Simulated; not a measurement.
An input for the program (TcRh):

The input run.py:

```python
import json

import ase.io
import numpy as np

import dft as az

atoms = ase.io.read("TcRh.cif")
atoms.info.pop("occupancy", None)

calculation = (
    az.Crystal.from_ase(atoms)
    .calculation()
    .kpoint(7, 7, 4)
    .functional("r2scan0", dispersion="d3bj")
    .pseudopotentials(kind="paw", partial_waves="polarizable")
    .scf(extra_bands=6)
    .occupations(method="gaussian", width=0.01)
    .density_of_states(energy_step=0.05, projected=True)
    .forces()
    .stress()
    .band_table(publish=True)
)
outcome = calculation.run(threads=2, events_out="events.jsonl")

report = outcome.report
for line in open("events.jsonl"):
    event = json.loads(line)
    if event["event"] == "scf_iter":
        d = event["data"]
        print(f"SCF {d['iter']:3d}  HF = {d['harris_foulkes_ev']:.6f} eV  dr2 = {d['dr2_ev']:.2e} eV")
    elif event["event"] in ("relax_step", "md_step"):
        d = event["data"]
        print(f"{event['event']} {d['step']:3d}  E = {d['lagrangian_ev']:.6f} eV")
np.set_printoptions(precision=5, suppress=True, linewidth=110)
print("converged:", report["converged"], "after", report["n_iterations"], "iterations")
print(f"free energy {report['free_energy_ev']:.6f} eV, Fermi level {report['fermi_energy_ev']:.4f} eV")
for key in ("band_edges_ev", "magnetization_mub", "site_moments_mub", "site_moments_nc_mub", "forces_ev_ang",
                "stress_gpa"):
    if report.get(key) is not None:
        print(key, np.array(report[key]), sep="\n")
```

TcRh.cif

```cif
data_TcRh
_cell_length_a 2.72205538
_cell_length_b 2.72205538
_cell_length_c 4.33112609
_cell_angle_alpha 90.00000000
_cell_angle_beta 90.00000000
_cell_angle_gamma 120.00000000
_space_group_name_H-M_alt 'P-6m2'
_space_group_name_Hall 'P -6 2'
_space_group_IT_number 187
loop_
_space_group_symop_operation_xyz
'x,y,z'
'-x+y,-x,-z'
'-y,x-y,z'
'x,y,-z'
'-x+y,-x,z'
'-y,x-y,-z'
'-y,-x,-z'
'x,x-y,z'
'-x+y,y,-z'
'-y,-x,z'
'x,x-y,-z'
'-x+y,y,z'
loop_
_atom_site_label
_atom_site_type_symbol
_atom_site_symmetry_multiplicity
_atom_site_Wyckoff_symbol
_atom_site_fract_x
_atom_site_fract_y
_atom_site_fract_z
_atom_site_occupancy
Rh1 Rh 1 b 0.0000000000 0.0000000000 0.5000000000 1
Tc1 Tc 1 e 0.6666666667 0.3333333333 0.0000000000 1
```

Potentials or basis: built-in PAW polarizable.

Launch:

```sh
$ python run.py
```

Question: What does the program do with it?

Answer: The run stopped without a result. It printed:

Output:

```text
Traceback (most recent call last):
  File "run.py", line 14, in <module>
AttributeError: 'Calculation' object has no attribute 'kpoint'. Did you mean: 'kpoints'?
```

The run behind this (2 atoms in its input) lasted 0.62 s of wall time on 2 threads of Arm Neoverse V2. The host was shared, so the time is rough. The program was a development build.
